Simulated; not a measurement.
**CoIr: the effect of functional**

The system is CoIr.

```
Ir Co
1.0
     1.31532    0.75940    4.13682
    -1.31532    0.75940    4.13682
     0.00000   -1.51881    4.13682
Ir Co
1 1
Direct
  0.50000 0.50000 0.50000
  0.00000 0.00000 0.00000
```

The cell comes from a database or a generator and needn't be the stable form of this composition.

The cell isn't the ideal one: volume scaled by 0.98.

Alike in all runs:

| Quantity | Value |
| --- | --- |
| Program | unnamed code |
| Task | single point |
| Potentials or basis | built-in PAW |
| k mesh | 12 × 12 × 12 |
| Occupations | fermi-dirac, width 0.05 eV |
| Spin | collinear spin, ferromagnetic start |
| Starting moments | [0.6, 2.0] μB |

```tsv
functional	cutoff	pressure (GPa)	moment (μB)
LDA	420 eV (not typed: the program's choice for these potentials)	?	?
PBEsol	420 eV (not typed: the program's choice for these potentials)	0.6	1.46
r2SCAN	500 eV (not typed: the program's choice for these potentials)	10.5	2.28
```

Task: What does the run with functional LDA give?

Result: Pressure -7.1 GPa; moment 1.32 μB.

Caveats: the PAW data sets come from PBE, with cores solved anew for the run's functional, which leaves a small shift of forces and pressure; the magnetic or orbital state may not be the lowest (some runs).

Runs at the PBE level aren't shown here.

Wall-clock times with 2 atoms in the input: LDA single point, 17 s; PBEsol single point, 23 s; r2SCAN single point, 60 s. They ran on one thread of Intel Xeon at 2.3 GHz. Launch command: `dft run input.yaml --threads 1 --pin off --max-ram 3584MiB --backend cpu --events-out ev --progress --plain --runs-dir out`. This isn't a like-for-like benchmark. The hosts were shared with other jobs. The program was a development build.
